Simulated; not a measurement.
# Li: energies, forces and stress near the listed structure, part 2 of 2

How do energy, forces, pressure and gap of Li change under random distortions, further strains and shifts, swapped elements, distortions that keep the symmetry? Each case is one self-consistent run.

DFT PBE, scalar-relativistic, plane waves, PAW. Earlier steps stand in the parts before.

## (7) A random distortion, cell strained

The change: strain xx, yy, zz, yz, xz, xy = +4.8, +3.9, +3.9, +0.2, -0.5, +1.0 %; atoms moved by 0.10 Å root mean square, at most 0.15 Å.

input.yaml reads:

```yaml
crystal:
  lattice:
    - [3.1799451571, 0.0303438568, -0.0144740197]
    - [-1.5636940277, 2.7159841353, 0.0120197061]
    - [-0.0487313106, 0.018593498, 10.6142311208]
  atoms:
    - { symbol: Li, position: [-0.0403092432, -0.0009779839, 0.0088672826] }
    - { symbol: Li, position: [0.3559900898, 0.6636870536, 0.2436140687] }
    - { symbol: Li, position: [0.0233123013, 0.0199173845, 0.5009387045] }
    - { symbol: Li, position: [0.6610068521, 0.3173735458, 0.7465799442] }
basis:
  ecutwfc: 420
kpoints:
  mp_grid: { grid: [14, 14, 4] }
hamiltonian:
  xc: pbe
scf:
  occupations: { method: gaussian, width: 0.1 }
output:
  forces: true
  stress: true
  eigenvalues: true
```

Log, cut to the lines that bear on the results:

```text
Warning: RAYON_NUM_THREADS=1 ignored (pool sized by the plan → 1); use --threads N
[...]
Pseudopotentials: kind: paw
Pseudopotential: Li, paw, valence charge 3, recommended cutoff 420 eV (normal), Li.paw
Functional definition: PBE
[...]
Crystal: 4 atoms, lattice volume = 92.173 Å³
Basis set: ecut = 420 eV, 1793 PW (Γ), exchange–correlation on 48×48×144 points (8 copies of the dense FFT grid, shifted against one another)
Bands: 10, of which v1, the nominal top of the filled ones, is band 6 counted from 1 (5 counted from 0)
Symmetry: 1 space group operations
Space group: P1 (ITA 1), of the structure as read, at distance tolerance 4.5e-5 Å
k-points: 396 of 784 (time reversal used)
[...]
SCF iter   1: F=—  HF=-818.686985 eV  |F-HF|=—  |Δ(HF+E_count)|=         —  Δρ=4.12e-4  dr2=2.26e-3  ethr=1.77e-3  ⟨swp⟩=4.1  Hψ=21958  notcnv=0
[...]
SCF iter   7: F=-818.686550 eV  HF=-818.686550 eV  |F-HF|=6.05e-9  |Δ(HF+E_count)|=   1.41e-7  Δρ=1.93e-6  dr2=8.85e-9  ethr=8.33e-10  ⟨swp⟩=3.4  Hψ=11247  notcnv=0
[...]
SCF converged after 7 iterations
Free energy (F): -818.686550 eV
[...]
E sigma→0 (E₀):  -818.681281 eV
Entropy (-TS):   -0.010537 eV (-2.634 meV/atom)
Fermi energy:    0.598480 eV
[...]
--- Forces (eV/Å), atoms counted from 1 ---
  atom   1  Li     0.02755152    -0.00005652    -0.13052132
  atom   2  Li    -0.01483035     0.00333370     0.11383040
  atom   3  Li    -0.00283478    -0.01157832    -0.04417250
  atom   4  Li    -0.00988641     0.00830115     0.06086288
[...]
--- Stress (GPa, compression-positive) ---
       -1.312727      -0.079037      -0.001178
       -0.079037      -1.217092      -0.017415
       -0.001178      -0.017416      -1.686625
  P = ⅓ Tr σ = -1.4055 GPa (-14.055 kbar)
--- Band table (eV; the first three rows and the last of 396) ---
  k-point 0: bands = ["-46.1377", "-46.1148", "-46.0842", "-46.0603", "-2.7660", "-1.7915", "-1.6818", "0.5561", "2.9386", "7.2974"]
[...]
```

Wall time 19 s (1 thread of an x86-64 CPU, shared host); peak memory 0.77 GiB.

## (8) A distortion that keeps the symmetry

What differs from the listed cell: strain xx, yy, zz, yz, xz, xy = -4.7, -4.7, +4.3, +0.0, +0.0, +0.0 %.

input.yaml reads:

```yaml
crystal:
  lattice:
    - [2.8923460827, 0.0, 0.0]
    - [-1.4461730413, 2.5048451842, 0.0]
    - [0.0, 0.0, 10.6574456793]
  atoms:
    - { symbol: Li, position: [0.0, 0.0, 0.0] }
    - { symbol: Li, position: [0.33333333, 0.66666667, 0.25] }
    - { symbol: Li, position: [0.0, 0.0, 0.5] }
    - { symbol: Li, position: [0.66666667, 0.33333333, 0.75] }
basis:
  ecutwfc: 420
kpoints:
  mp_grid: { grid: [15, 15, 4] }
hamiltonian:
  xc: pbe
scf:
  occupations: { method: gaussian, width: 0.1 }
output:
  forces: true
  stress: true
  eigenvalues: true
  populations: true
```

Log, cut to the lines that bear on the results:

```text
Warning: RAYON_NUM_THREADS=1 ignored (pool sized by the plan → 1); use --threads N
[...]
[... 3 set-up lines as earlier in the session ...]
[...]
Crystal: 4 atoms, lattice volume = 77.212 Å³
Basis set: ecut = 420 eV, 1511 PW (Γ), exchange–correlation on 40×40×144 points (8 copies of the dense FFT grid, shifted against one another)
Bands: 10, of which v1, the nominal top of the filled ones, is band 6 counted from 1 (5 counted from 0)
[... 1 set-up line as earlier in the session ...]
Space group: P63/mmc (ITA 194), of the structure as read, at distance tolerance 4.3e-5 Å
k-points: 81 of 900
[...]
SCF iter   1: F=—  HF=-818.686710 eV  |F-HF|=—  |Δ(HF+E_count)|=         —  Δρ=4.49e-4  dr2=2.08e-4  ethr=1.77e-3  ⟨swp⟩=4.1  Hψ=4498  notcnv=0
[...]
SCF converged after 6 iterations
Free energy (F): -818.686504 eV
[...]
E sigma→0 (E₀):  -818.682692 eV
Entropy (-TS):   -0.007624 eV (-1.906 meV/atom)
Fermi energy:    1.233141 eV
[...]
--- Forces (eV/Å), atoms counted from 1 ---
  atom   1  Li     0.00000000     0.00000000    -0.00000000
  atom   2  Li    -0.00000000    -0.00000000    -0.00000000
  atom   3  Li     0.00000000     0.00000000     0.00000000
  atom   4  Li     0.00000000     0.00000000     0.00000000
[...]
--- Stress (GPa, compression-positive) ---
        2.044659      -0.000000       0.000000
       -0.000000       2.044659      -0.000000
        0.000000      -0.000000      -1.905578
  P = ⅓ Tr σ = 0.7279 GPa (7.279 kbar)
--- Band table (eV; the first three rows and the last of 81) ---
  k-point 0: bands = ["-45.2863", "-45.2798", "-45.2795", "-45.2729", "-2.4499", "-1.4886", "-1.4885", "0.5520", "3.3103", "7.6327"]
[...]
--- Löwdin populations: 4 sites ---
  site symbol       q [e]
     0     Li      2.8970
     1     Li      2.8991
     2     Li      2.8970
     3     Li      2.8991
  spilling = 0.033983 (of n_electrons = 12.000000)
```

It took 2.7 s on 1 thread of an x86-64 CPU, shared host; peak memory 0.38 GiB.

Per atom:

```csv
atom,Löwdin electrons
Li1,2.90
Li2,2.90
Li3,2.90
Li4,2.90
```

The Löwdin counts miss 0.41 of the 12 electrons, which the atomic orbitals do not span, so they are no charges.

## (9) A distortion of lower symmetry

What differs from the listed cell: strain xx, yy, zz, yz, xz, xy = -0.1, -0.5, -1.8, +0.0, +0.0, +0.4 %; atoms moved by 0.03 Å root mean square, at most 0.04 Å.

input.yaml reads:

```yaml
crystal:
  lattice:
    - [3.0327774518, 0.0119554796, 0.0]
    - [-1.5060349769, 2.6085278369, 0.0]
    - [0.0, 0.0, 10.0343591735]
  atoms:
    - { symbol: Li, position: [0.0, -0.0014234631, 0.0] }
    - { symbol: Li, position: [0.3493099957, 0.6760784659, 0.25] }
    - { symbol: Li, position: [0.0, -0.0014234631, 0.5] }
    - { symbol: Li, position: [0.6506900043, 0.3267684602, 0.75] }
basis:
  ecutwfc: 420
kpoints:
  mp_grid: { grid: [14, 14, 4] }
hamiltonian:
  xc: pbe
scf:
  occupations: { method: gaussian, width: 0.1 }
output:
  forces: true
  stress: true
  eigenvalues: true
```

Log, cut to the lines that bear on the results:

```text
Warning: the atoms were moved onto the symmetric positions of the space group found under crystal.symmetry.tolerance 1.0e-5 (fractional; no operation is sought that the atoms, as they stand in a round, miss by more than twice it, and no atom is moved by as much as it), and the run uses [...]
Warning: RAYON_NUM_THREADS=1 ignored (pool sized by the plan → 1); use --threads N
[...]
[... 3 set-up lines as earlier in the session ...]
[...]
Crystal: 4 atoms, lattice volume = 79.563 Å³
Basis set: ecut = 420 eV, 1533 PW (Γ), exchange–correlation on 48×48×144 points (8 copies of the dense FFT grid, shifted against one another)
Bands: 10, of which v1, the nominal top of the filled ones, is band 6 counted from 1 (5 counted from 0)
Symmetry: 4 space group operations
Space group: Ama2 (ITA 40), of the structure as read, at distance tolerance 4.3e-5 Å
k-points: 171 of 784 (time reversal used)
[...]
SCF iter   1: F=—  HF=-818.758111 eV  |F-HF|=—  |Δ(HF+E_count)|=         —  Δρ=1.81e-4  dr2=4.96e-5  ethr=1.77e-3  ⟨swp⟩=4.1  Hψ=9407  notcnv=0
[...]
SCF iter   6: F=-818.757863 eV  HF=-818.757863 eV  |F-HF|=1.25e-12  |Δ(HF+E_count)|=   1.63e-9  Δρ=1.72e-7  dr2=2.51e-11  ethr=2.12e-11  ⟨swp⟩=1.5  Hψ=5537  notcnv=0
[...]
SCF converged after 6 iterations
Free energy (F): -818.757863 eV
[...]
E sigma→0 (E₀):  -818.752803 eV
Entropy (-TS):   -0.010120 eV (-2.530 meV/atom)
Fermi energy:    1.045595 eV
[...]
--- Forces (eV/Å), atoms counted from 1 ---
  atom   1  Li    -0.00068405     0.00118480     0.00000000
  atom   2  Li    -0.00279835    -0.00319537     0.00000000
  atom   3  Li    -0.00068405     0.00118480    -0.00000000
  atom   4  Li     0.00416645     0.00082576     0.00000000
[...]
--- Stress (GPa, compression-positive) ---
        0.348235      -0.017317       0.000000
       -0.017317       0.368230       0.000000
        0.000000       0.000000      -0.014016
  P = ⅓ Tr σ = 0.2341 GPa (2.341 kbar)
--- Band table (eV; the first three rows and the last of 171) ---
  k-point 0: bands = ["-45.3989", "-45.3900", "-45.3894", "-45.3805", "-2.5144", "-1.4139", "-1.4133", "0.9784", "3.9319", "8.9235"]
[...]
```

Run time: 7.7 s. Hardware: 1 thread, shared host; peak memory 0.5 GiB.

## (10) Results

The summary covers parts 1 to 2.

```
step                                                case  energy (meV/atom)  pressure (GPa)  largest force (eV/Å)  gap on the mesh (eV)
   3          one element swapped, cell strained: Li → K                n/a             2.2                  0.00                  0.00
   5  substitution of an element, cell strained: Li → Cs                n/a             2.0                  0.00                  0.00
   6                     a change within the space group               +0.0             1.4                  0.00                  0.00
   7                  a random distortion, cell strained              -5.3*            -1.4                  0.13                  0.00
   8                a distortion that keeps the symmetry               -5.7             0.7                  0.00                  0.00
   9                      a distortion of lower symmetry             -23.2*             0.2                  0.00                  0.00
```

Energies are counted from step 6, with the smearing taken to zero; a star marks another k mesh, which can shift energies by itself, so starred rows don't rank against the others. Other atoms or functionals have another zero of energy (n/a). A gap of 0.00 means none on the mesh at this level.

Among the distorted cells of the listed formula and level the largest force, 0.13 eV/Å, acts on Li1 in step 7. The pressure is 1.4 GPa in the smallest cell and -1.4 GPa in the largest; between them shape and moved atoms count too. The distorted cells of the listed formula and level show no gap on the mesh.
